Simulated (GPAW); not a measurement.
A run of GPAW 26.7.0 is set up as follows.

Contents of run.py:

```python
from ase import Atoms
from ase.calculators.mixing import SumCalculator
from ase.filters import FrechetCellFilter
from ase.io import write
from ase.optimize import BFGS
from dftd4.ase import DFTD4
from gpaw import GPAW, PW, setup_paths

setup_paths.insert(0, '.')

atoms = Atoms(['Sn', 'Sn', 'Sn', 'Se'],
              cell=[[4.741879, 0.0, 0.0],
                    [0.0, 4.741879, 0.0],
                    [0.0, 0.0, 4.741879]],
              scaled_positions=[[0.5, 0.5, 0.0],
                                [0.5, 0.0, 0.5],
                                [0.0, 0.5, 0.5],
                                [0.0, 0.0, 0.0]],
              pbc=True)

calc = GPAW(mode=PW(600),
            xc='PBEsol',
            kpts={'size': (6, 6, 6), 'gamma': True},
            occupations={'name': 'fermi-dirac', 'width': 0.05},
            nbands=38,
            convergence={'density': 1e-05, 'forces': 0.0001},
            maxiter=150,
            txt='gpaw.txt')
atoms.calc = SumCalculator([calc, DFTD4(method='pbesol')])
opt = BFGS(FrechetCellFilter(atoms), trajectory='relax.traj', logfile='-')
done = opt.run(fmax=0.02, steps=60)
calc.write('gs.gpw')
write('result.traj', atoms)
print('Converged:', done)
print('Cell:', atoms.cell.cellpar().round(4))
print('Volume:', round(atoms.get_volume(), 4))
print(atoms.get_scaled_positions().round(5))
```

Potentials or basis: PAW data sets generated in the run's folder for this functional, pw.

Launch:

```sh
$ gpaw-setup -f PBEsol Se Sn
$ OMP_NUM_THREADS=1 python run.py
```

What does it give for the relaxed volume?

24.42 Å³/atom.

What does it give for the relaxed cell?

a = 4.606 Å, b = 4.606 Å, c = 4.606 Å, α = 90.00°, β = 90.00°, γ = 90.00°.

Predict the dispersion energy per atom.

-0.260 eV.

Estimate the space group after relaxing (to 0.05 Å).

Pm-3m (No. 221).

Final structure:
```
Sn Se
1.0
     4.60565    0.00000    0.00000
     0.00000    4.60565    0.00000
     0.00000    0.00000    4.60565
Sn Se
3 1
Direct
  0.50000 0.50000 0.00000
  0.50000 0.00000 0.50000
  0.00000 0.50000 0.50000
  0.00000 0.00000 0.00000
```

Caveat: the real-space grid changes only in steps as the cell moves; pairwise dispersion overbinds metals, which lowers pressure and volume.

Time and hardware: the PBEsol+D4 cell relaxation behind this (4 atoms in its input) took 3.2 min of wall time on one thread of Arm Neoverse V1. The host was shared with other jobs, which can slow a run.
